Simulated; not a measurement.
# Nb2O5: interstitial N

Aim: put interstitial N into a supercell of Nb2O5 (C2/m host), relax it, and see where its spin, its levels and any extra charge sit.

Computed with an electronic-structure code (DFT PBE, scalar-relativistic, plane waves, PAW, unless a step's input says otherwise).

## 1. The system as given

It takes space group C2/m (No. 12, monoclinic). Conventional cell: a = 13.007 Å, b = 3.859 Å, c = 4.019 Å, α = 90.00°, β = 90.84°, γ = 90.00°. Nb (site symmetry m) is surrounded by 6 O at 1.80 to 2.22 Å. O (site symmetry m) is surrounded by 2 Nb at 1.80 to 2.22 Å. Around O (site symmetry 2/m) lie 2 Nb at 1.92 Å. O (site symmetry m) is surrounded by 3 Nb at 2.01 to 2.21 Å.

Coordinates:

```
Nb O
1.0
    -6.44490   -1.92941   -4.01819
     6.56258   -1.92941   -4.01819
    -0.11768   -7.71765    8.03637
Nb O
12 30
Direct
  0.83587 0.54283 0.15532
  0.16921 0.87617 0.48866
  0.50254 0.20950 0.32199
  0.50254 0.20950 0.82199
  0.83588 0.54283 0.65532
  0.16921 0.87617 0.98866
  0.83079 0.12383 0.01134
  0.16412 0.45717 0.34468
  0.49746 0.79050 0.17801
  0.49746 0.79050 0.67801
  0.83079 0.12383 0.51134
  0.16412 0.45717 0.84468
  0.98758 0.68950 0.08073
  0.32091 0.02284 0.41406
  0.65425 0.35617 0.24740
  0.65425 0.35617 0.74740
  0.98758 0.68950 0.58073
  0.32091 0.02284 0.91406
  0.67909 0.97716 0.08594
  0.01242 0.31050 0.41927
  0.34575 0.64383 0.25260
  0.34575 0.64383 0.75260
  0.67909 0.97716 0.58594
  0.01242 0.31050 0.91927
  0.00000 0.00000 0.00000
  0.33333 0.33333 0.33333
  0.66667 0.66667 0.16667
  0.66667 0.66667 0.66667
  0.00000 0.00000 0.50000
  0.33333 0.33333 0.83333
  0.31309 0.68329 0.00090
  0.64642 0.01662 0.33424
  0.97975 0.34996 0.16757
  0.97975 0.34996 0.66757
  0.31309 0.68329 0.50091
  0.64642 0.01662 0.83424
  0.35358 0.98337 0.16576
  0.68691 0.31671 0.49910
  0.02025 0.65004 0.33243
  0.02025 0.65004 0.83243
  0.35358 0.98337 0.66576
  0.68691 0.31671 0.99909
```

The runs take a perfect supercell of 42 atoms; the defect goes to fractional position (0.833, 0.167, 0.250).

## 2. The perfect supercell

The input, input.yaml:

```yaml
crystal:
  lattice:
    - [-6.444901, -1.929412, -4.018187]
    - [6.562584, -1.929412, -4.018187]
    - [-0.117684, -7.717648, 8.036373]
  atoms:
    - { symbol: Nb, position: [0.835875, 0.542832, 0.155323] }
    - { symbol: Nb, position: [0.169207, 0.876166, 0.488657] }
    - { symbol: Nb, position: [0.502541, 0.209499, 0.32199] }
    - { symbol: Nb, position: [0.502541, 0.209499, 0.82199] }
    - { symbol: Nb, position: [0.835875, 0.542832, 0.655323] }
    - { symbol: Nb, position: [0.169207, 0.876166, 0.988657] }
    - { symbol: Nb, position: [0.830793, 0.123834, 0.011343] }
    - { symbol: Nb, position: [0.164125, 0.457168, 0.344677] }
    - { symbol: Nb, position: [0.497459, 0.790501, 0.17801] }
    - { symbol: Nb, position: [0.497459, 0.790501, 0.67801] }
    - { symbol: Nb, position: [0.830793, 0.123834, 0.511343] }
    - { symbol: Nb, position: [0.164125, 0.457168, 0.844677] }
    - { symbol: O, position: [0.98758, 0.689504, 0.080729] }
    - { symbol: O, position: [0.320914, 0.022837, 0.414062] }
    - { symbol: O, position: [0.654246, 0.356171, 0.247396] }
    - { symbol: O, position: [0.654246, 0.356171, 0.747396] }
    - { symbol: O, position: [0.98758, 0.689504, 0.580729] }
    - { symbol: O, position: [0.320914, 0.022837, 0.914062] }
    - { symbol: O, position: [0.679086, 0.977163, 0.085938] }
    - { symbol: O, position: [0.01242, 0.310496, 0.419271] }
    - { symbol: O, position: [0.345754, 0.643829, 0.252604] }
    - { symbol: O, position: [0.345754, 0.643829, 0.752604] }
    - { symbol: O, position: [0.679086, 0.977163, 0.585938] }
    - { symbol: O, position: [0.01242, 0.310496, 0.919271] }
    - { symbol: O, position: [0.0, 0.0, 0.0] }
    - { symbol: O, position: [0.333334, 0.333333, 0.333333] }
    - { symbol: O, position: [0.666666, 0.666667, 0.166667] }
    - { symbol: O, position: [0.666666, 0.666667, 0.666667] }
    - { symbol: O, position: [0.0, 0.0, 0.5] }
    - { symbol: O, position: [0.333334, 0.333333, 0.833333] }
    - { symbol: O, position: [0.313088, 0.683291, 0.000905] }
    - { symbol: O, position: [0.64642, 0.016625, 0.334239] }
    - { symbol: O, position: [0.979754, 0.349958, 0.167572] }
    - { symbol: O, position: [0.979754, 0.349958, 0.667572] }
    - { symbol: O, position: [0.313088, 0.683291, 0.500905] }
    - { symbol: O, position: [0.64642, 0.016625, 0.834239] }
    - { symbol: O, position: [0.35358, 0.983375, 0.165761] }
    - { symbol: O, position: [0.686912, 0.316709, 0.499095] }
    - { symbol: O, position: [0.020246, 0.650042, 0.332428] }
    - { symbol: O, position: [0.020246, 0.650042, 0.832428] }
    - { symbol: O, position: [0.35358, 0.983375, 0.665761] }
    - { symbol: O, position: [0.686912, 0.316709, 0.999095] }
basis:
  ecutwfc: 420
  fft_grid_basis: typed
kpoints:
  mp_grid: { grid: [2, 2, 1] }
hamiltonian:
  xc: pbe
  pseudopotentials: { kind: paw }
scf:
  occupations: { method: gaussian, width: 0.05 }
output:
  forces: true
  stress: false
  eigenvalues: true
  bader: false
  write_density: true
  volumetric_format: npy
```

On the command line:

```
$ dft run input.yaml --threads 4 --pin off --max-ram 10240MiB --backend cpu --events-out ev --progress --plain --runs-dir out
```

The program printed (excerpt; [...] marks lines left out):

```text
Warning: the atoms were moved onto the symmetric positions of the space group found under crystal.symmetry.tolerance 1.0e-5 (fractional; no operation is sought that the atoms, as they stand in a round, miss by more than twice it, and no atom is moved by as much as it), and the run uses [...]
Warning: RAYON_NUM_THREADS=4 ignored (pool sized by the plan → 4); use --threads N
[...]
Pseudopotentials: kind: paw
Pseudopotential: Nb, paw, valence charge 13, recommended cutoff 420 eV (normal), Nb.paw
Pseudopotential: O, paw, valence charge 6, recommended cutoff 420 eV (normal), O.paw
Functional definition: PBE
[...]
Crystal: 42 atoms, lattice volume = 605.062 Å³
Basis set: ecut = 420 eV, 11793 PW (Γ), exchange–correlation on 108×108×150 points (8 copies of the dense FFT grid, shifted against one another)
[...]
k-points: 4
[...]
SCF iter   1: F=—  HF=-71688.070566 eV  |F-HF|=—  |Δ(HF+E_count)|=         —  Δρ=3.98e-3  dr2=6.96e-2  ethr=1.77e-3  ⟨swp⟩=6.8  Hψ=3005  notcnv=0  defer=59
[...]
SCF iter   9: F=-71688.080667 eV  HF=-71688.080667 eV  |F-HF|=1.52e-8  |Δ(HF+E_count)|=   2.81e-7  Δρ=1.35e-6  dr2=1.31e-8  ethr=2.98e-11  ⟨swp⟩=8.2  Hψ=2999  notcnv=0
[...]
SCF converged after 9 iterations
Free energy (F): -71688.080667 eV
[...]
E sigma→0 (E₀):  -71688.080667 eV
Fermi energy:    7.115014 eV
[...]
--- Forces (eV/Å), atoms counted from 1 ---
  atom   1  Nb     0.07001445    -0.01208645    -0.36802409
  atom   2  Nb     0.07001445    -0.01208645    -0.36802409
  atom   3  Nb     0.07001445    -0.01208645    -0.36802409
  atom   4  Nb     0.07001445    -0.01208645    -0.36802409
  atom   5  Nb     0.07001445    -0.01208645    -0.36802409
  atom   6  Nb     0.07001445    -0.01208645    -0.36802409
  atom   7  Nb    -0.07001445     0.01208645     0.36802409
  atom   8  Nb    -0.07001445     0.01208645     0.36802409
[...]
--- Band table (eV) ---
[...]
```

Run time: 16 s. Hardware: 4 threads of Arm Neoverse N1, shared host; peak memory 2.3 GiB.

## 3. Relaxing the defect cell

Atoms within 3.2 Å of the site are nudged at random by about 0.03 Å, and the nearest get small starting moments, so that symmetry and spin can break.

Edit input.yaml of step 2 so:

```diff
@@ -8,3 +8,3 @@
     - { symbol: Nb, position: [0.169207, 0.876166, 0.488657] }
-    - { symbol: Nb, position: [0.502541, 0.209499, 0.32199] }
+    - { symbol: Nb, position: [0.5039910695, 0.2128985371, 0.3219706771] }
     - { symbol: Nb, position: [0.502541, 0.209499, 0.82199] }
@@ -12,7 +12,7 @@
     - { symbol: Nb, position: [0.169207, 0.876166, 0.988657] }
-    - { symbol: Nb, position: [0.830793, 0.123834, 0.011343] }
-    - { symbol: Nb, position: [0.164125, 0.457168, 0.344677] }
-    - { symbol: Nb, position: [0.497459, 0.790501, 0.17801] }
+    - { symbol: Nb, position: [0.8232708961, 0.1247444534, 0.0125310141] }
+    - { symbol: Nb, position: [0.1646966929, 0.4564598873, 0.3406343968] }
+    - { symbol: Nb, position: [0.4939858434, 0.7956208799, 0.1789517925] }
     - { symbol: Nb, position: [0.497459, 0.790501, 0.67801] }
-    - { symbol: Nb, position: [0.830793, 0.123834, 0.511343] }
+    - { symbol: Nb, position: [0.8327025312, 0.1283134871, 0.510289762] }
     - { symbol: Nb, position: [0.164125, 0.457168, 0.844677] }
@@ -20,3 +20,3 @@
     - { symbol: O, position: [0.320914, 0.022837, 0.414062] }
-    - { symbol: O, position: [0.654246, 0.356171, 0.247396] }
+    - { symbol: O, position: [0.6520756554, 0.3578596046, 0.2481541651] }
     - { symbol: O, position: [0.654246, 0.356171, 0.747396] }
@@ -24,4 +24,4 @@
     - { symbol: O, position: [0.320914, 0.022837, 0.914062] }
-    - { symbol: O, position: [0.679086, 0.977163, 0.085938] }
-    - { symbol: O, position: [0.01242, 0.310496, 0.419271] }
+    - { symbol: O, position: [0.6764192919, 0.9793873546, 0.0846644047], spin: 0.5 }
+    - { symbol: O, position: [0.0059007017, 0.3085432883, 0.4177467835], spin: 0.5 }
     - { symbol: O, position: [0.345754, 0.643829, 0.252604] }
@@ -37,4 +37,4 @@
     - { symbol: O, position: [0.313088, 0.683291, 0.000905] }
-    - { symbol: O, position: [0.64642, 0.016625, 0.334239] }
-    - { symbol: O, position: [0.979754, 0.349958, 0.167572] }
+    - { symbol: O, position: [0.6486499707, 0.0223340536, 0.3344944684], spin: 0.5 }
+    - { symbol: O, position: [0.9826371295, 0.3517432204, 0.1664949098], spin: 0.5 }
     - { symbol: O, position: [0.979754, 0.349958, 0.667572] }
@@ -48,2 +48,5 @@
     - { symbol: O, position: [0.686912, 0.316709, 0.999095] }
+    - { symbol: "N", position: [0.8344133186, 0.1675525402, 0.2500575269], spin: 0.5 }
+magnetization:
+  spin_polarized: true
 basis:
@@ -61,5 +64,10 @@
   stress: false
-  eigenvalues: true
+  eigenvalues: false
   bader: false
-  write_density: true
+  write_density: false
   volumetric_format: npy
+  populations: true
+relax:
+  adjacent_minimum: "off"
+  max_steps: 30
+  f_tol: 0.05
```

On the command line:

```
$ dft run input.yaml --threads 4 --pin off --max-ram 10240MiB --backend cpu --events-out ev --progress --plain --runs-dir out
```

The program printed:

```text
settings of this run that can trade accuracy for cost: output.eigenvalues: false. Do not mix this run's numbers with those of runs without the same settings; the input reference describes each key
Warning: RAYON_NUM_THREADS=4 ignored (pool sized by the plan → 4); use --threads N
Engine: dft, aarch64-unknown-linux-gnu
[... 3 set-up lines as earlier in the session ...]
Pseudopotential: N, paw, valence charge 5, recommended cutoff 420 eV (normal), N.paw
[... 1 set-up line as earlier in the session ...]
  parameter kappa = 0.804
  parameter beta = 0.06672455060314922
  exchange = pbe_x(kappa = kappa, mu = beta*pi^2/3)
  correlation = pbe_c(beta = beta)
Crystal: 43 atoms, lattice volume = 605.062 Å³
Basis set: ecut = 420 eV, 11793 PW (Γ), exchange–correlation on 108×108×150 points (8 copies of the dense FFT grid, shifted against one another)
Bands: 215, of which v1, the nominal top of the filled ones, is band 171 counted from 1 (170 counted from 0)
Symmetry: 1 space group operations
Space group: P1 (ITA 1), of the structure as read, at distance tolerance 8.5e-5 Å
Magnetic group: BNS 1.1 (UNI 1), of the structure as read, at distance tolerance 8.5e-5 Å
k-points: 4
Non-local potential: Nb, projectors of the file, l = 0: 3, l = 1: 2, l = 2: 2, l = 3: 1
Non-local potential: O, projectors of the file, l = 0: 2, l = 1: 2, l = 2: 1
Non-local potential: N, projectors of the file, l = 0: 2, l = 1: 2, l = 2: 1
PAW form: soft (Blöchl's): semilocal exchange-correlation on the pseudo side does not see the compensation charge
PAW one-centre angular grid: Nb, 590 points (default); XC on 64 Gauss nodes
PAW one-centre angular grid: O, 110 points (default); XC on 64 Gauss nodes
PAW one-centre angular grid: N, 110 points (default); XC on 64 Gauss nodes
Initial density: superposition of atomic densities (chi_scale 0.1, normalization cell, long waves kept (reshape's long-wave potential 0.05 eV rms))
Starting moments: Σ|m| = 2.5 μB on 5 of 43 sites
Initial wavefunctions: pseudopotential atomic-orbital guess
Functional: x = pbe(κ = 0.804, μ = 0.2195149727645171), c = pbe(β = 0.06672455060314922)
SCF iter   1: F=—  HF=-72065.293198 eV  |F-HF|=—  |Δ(HF+E_count)|=         —  Δρ=4.81e-2 (↑4.81e-2 ↓4.67e-2)  dr2=5.50e1  dr2_m=5.59e-1  M=0.286 μB ∫|m|=0.914 μB  β_m=0.30  ethr=3.10e-3  ⟨swp⟩=6.0  Hψ=5921  notcnv=0  defer=48
Mixer restart at iter 1: flushing history
preconditioner: auto → Resta (q_TF=auto, 2.480 Å⁻¹)  ε∞=5.3  [insulator: Δε(μ)=0.100 eV  Ē_g=11.421 eV  σ=0.050 eV  W_gap=0.57  n_scr=152 (ndim 8)  ℏωp=23.6 eV  f_vac=0.098  D(μ)=8.62/eV (n_scr^D=36)  ε∞_Penn≈5.3]
spin=Collinear: Resta preconditioning applied to the charge; magnetization (m = ρ↑ − ρ↓) channel mixes plain (no charge-response kernel on spin).
SCF iter   2: F=—  HF=-72058.350460 eV  |F-HF|=—  |Δ(HF+E_count)|=    6.94e0  Δρ=2.53e-2 (↑2.45e-2 ↓2.53e-2)  dr2=9.47e0  dr2_m=3.61e-1  M=0.127 μB ∫|m|=0.641 μB  β_m=0.38  ethr=3.10e-3  ⟨swp⟩=2.0  Hψ=3017  notcnv=0  defer=279
preconditioner: auto → Kerker (q_TF=auto, 2.480 Å⁻¹)  [metal: Δε(μ)=0.036 eV  Ē_g=10.781 eV  σ=0.050 eV  W_gap=0.38  n_scr=152 (ndim 8)  ℏωp=23.6 eV  f_vac=0.108  D(μ)=6.36/eV (n_scr^D=26)]
spin=Collinear: Kerker preconditioning applied to the charge; magnetization (m = ρ↑ − ρ↓) channel mixes plain (no charge-response kernel on spin).
SCF iter   3: F=—  HF=-72061.134459 eV  |F-HF|=—  |Δ(HF+E_count)|=    2.78e0  Δρ=1.61e-2 (↑1.38e-2 ↓1.61e-2)  dr2=2.81e0  dr2_m=1.21e-1  M=0.233 μB ∫|m|=0.478 μB  β_m=0.67  ethr=2.78e-3  ⟨swp⟩=2.0  Hψ=2051  notcnv=0  defer=282
SCF iter   4: F=—  HF=-72063.471367 eV  |F-HF|=—  |Δ(HF+E_count)|=    2.34e0  Δρ=5.41e-3 (↑5.41e-3 ↓4.13e-3)  dr2=6.31e-1  dr2_m=3.22e-2  M=0.493 μB ∫|m|=0.542 μB  β_m=0.73  ethr=8.23e-4  ⟨swp⟩=2.5  Hψ=2778  notcnv=0  defer=282
[... 106 lines left out ...]
    - { symbol: Nb, position: [0.15349146852981282, 0.451358244650595, 0.8370543005849609] }
    - { symbol: O, position: [0.9758747218368835, 0.6842808015067402, 0.07679250817822925] }
    - { symbol: O, position: [0.3008732427939528, 0.027707766925347904, 0.40937827827321227] }
    - { symbol: O, position: [0.6560531906151236, 0.34729265398625075, 0.24581928382760587] }
    - { symbol: O, position: [0.6415427351971204, 0.35066468076158486, 0.7449031420583376] }
    - { symbol: O, position: [0.973241463287954, 0.6783698184216507, 0.5749046014636856] }
    - { symbol: O, position: [0.3063823581864277, 0.017454872958597323, 0.9096861961096993] }
    - { symbol: O, position: [0.6766788274549561, 0.9741814918842944, 0.08286687547385593] }
    - { symbol: O, position: [0.18271742693499116, 0.35364927989424244, 0.48510644258481295] }
    - { symbol: O, position: [0.33536308418853744, 0.6434462827920446, 0.2407489655263523] }
    - { symbol: O, position: [0.3329964392781135, 0.6404407608778236, 0.7443184158694506] }
    - { symbol: O, position: [0.6668798622444141, 0.9743460960348163, 0.5857969715463609] }
    - { symbol: O, position: [0.004925029524968094, 0.3065457064238935, 0.9124561773189765] }
    - { symbol: O, position: [-0.009369626533093305, -0.003998894951408825, -0.005139603897899219] }
    - { symbol: O, position: [0.3256806318016955, 0.3245123175136291, 0.29836325839715383] }
    - { symbol: O, position: [0.6574273850098544, 0.6584321245410399, 0.16320245175313708] }
    - { symbol: O, position: [0.6551413285297899, 0.6619331848550065, 0.6620208679113605] }
    - { symbol: O, position: [-0.0212258133618643, -0.013027978862143352, 0.49641872841052487] }
    - { symbol: O, position: [0.3243760958524728, 0.3310410860972852, 0.8293852105307031] }
    - { symbol: O, position: [0.3071348391151635, 0.678338864733293, -0.007070160988068119] }
    - { symbol: O, position: [0.6339408011412581, 0.006296586226489333, 0.32902600783176966] }
    - { symbol: O, position: [0.9747438465384498, 0.3473723300704666, 0.16241662747934704] }
    - { symbol: O, position: [0.9659381389914913, 0.34236004676978476, 0.6617524436858804] }
    - { symbol: O, position: [0.3177302048667398, 0.7007194063792899, 0.4933550640396824] }
    - { symbol: O, position: [0.6364901894574859, 0.012034123921271234, 0.8319059968955349] }
    - { symbol: O, position: [0.3459488219410305, 0.9764460754019538, 0.15773796201601362] }
    - { symbol: O, position: [0.6708970745434081, 0.30920679516365235, 0.49349605201587143] }
    - { symbol: O, position: [0.016471883143678014, 0.6499009225235367, 0.328677568446427] }
    - { symbol: O, position: [0.007958246330820484, 0.6448166712745143, 0.8270197011559725] }
    - { symbol: O, position: [0.34008158943332, 0.9821353988873504, 0.6627039389594876] }
    - { symbol: O, position: [0.6778104292225615, 0.31248678500146787, 0.9961039534208854] }
    - { symbol: N, position: [1.0083153777944616, 0.299171835673829, 0.41207813307856234] }
--- Löwdin populations: 43 sites ---
  site symbol       q [e]    m [muB]
     0     Nb     11.4186     0.0013
     1     Nb     11.4216    -0.0005
     2     Nb     11.4317     0.0045
     3     Nb     11.4217     0.0007
     4     Nb     11.4262     0.0015
     5     Nb     11.4206     0.0001
     6     Nb     11.4138    -0.0009
     7     Nb     11.5066     0.0360
     8     Nb     11.4122     0.0028
     9     Nb     11.4230     0.0008
    10     Nb     11.4613     0.0148
    11     Nb     11.4214     0.0005
    12      O      6.5176     0.0007
    13      O      6.5177     0.0061
    14      O      6.5087    -0.0003
    15      O      6.5135    -0.0001
    16      O      6.5134     0.0003
    17      O      6.5137     0.0003
    18      O      6.5331     0.0002
    19      O      6.2011     0.3951
    20      O      6.5168    -0.0005
    21      O      6.5187     0.0033
    22      O      6.5145     0.0045
    23      O      6.5192     0.0002
    24      O      6.5447     0.0000
    25      O      6.5272     0.0017
    26      O      6.5529     0.0003
    27      O      6.5563    -0.0001
    28      O      6.5511     0.0069
    29      O      6.5475     0.0000
    30      O      6.6335    -0.0002
    31      O      6.6359     0.0030
    32      O      6.6255     0.0027
    33      O      6.6364     0.0021
    34      O      6.6250     0.0005
    35      O      6.6370     0.0004
    36      O      6.6334     0.0003
    37      O      6.6443     0.0056
    38      O      6.6288     0.0058
    39      O      6.6382    -0.0001
    40      O      6.6378     0.0001
    41      O      6.6409     0.0003
    42      N      5.2191     0.4934
  spilling = 0.005331 (of n_electrons = 341.000000)
settings of this run that can trade accuracy for cost: output.eigenvalues: false. Do not mix this run's numbers with those of runs without the same settings; the input reference describes each key
```

Run time: 20 min. Hardware: 4 threads of Arm Neoverse N1, shared host; peak memory 2.7 GiB.

| step | energy from step 1 (eV) | largest force component (eV/Å) |
| --- | --- | --- |
| 1 | 0.000 | 3.662 |
| 3 | -1.504 | 1.915 |
| 5 | -3.217 | 4.173 |
| 7 | -4.484 | 2.491 |
| 9 | -4.940 | 0.488 |
| 11 | -4.877 | 1.115 |
| 13 | -4.976 | 0.087 |
| 15 | -4.982 | 0.152 |
| 17 | -5.004 | 0.429 |
| 19 | -5.027 | 1.322 |
| 21 | -5.104 | 0.214 |
| 23 | -5.146 | 1.110 |
| 25 | -5.237 | 0.872 |
| 27 | -5.261 | 0.093 |
| 29 | -5.263 | 0.070 |

(Part 1 of 4 ends here.)
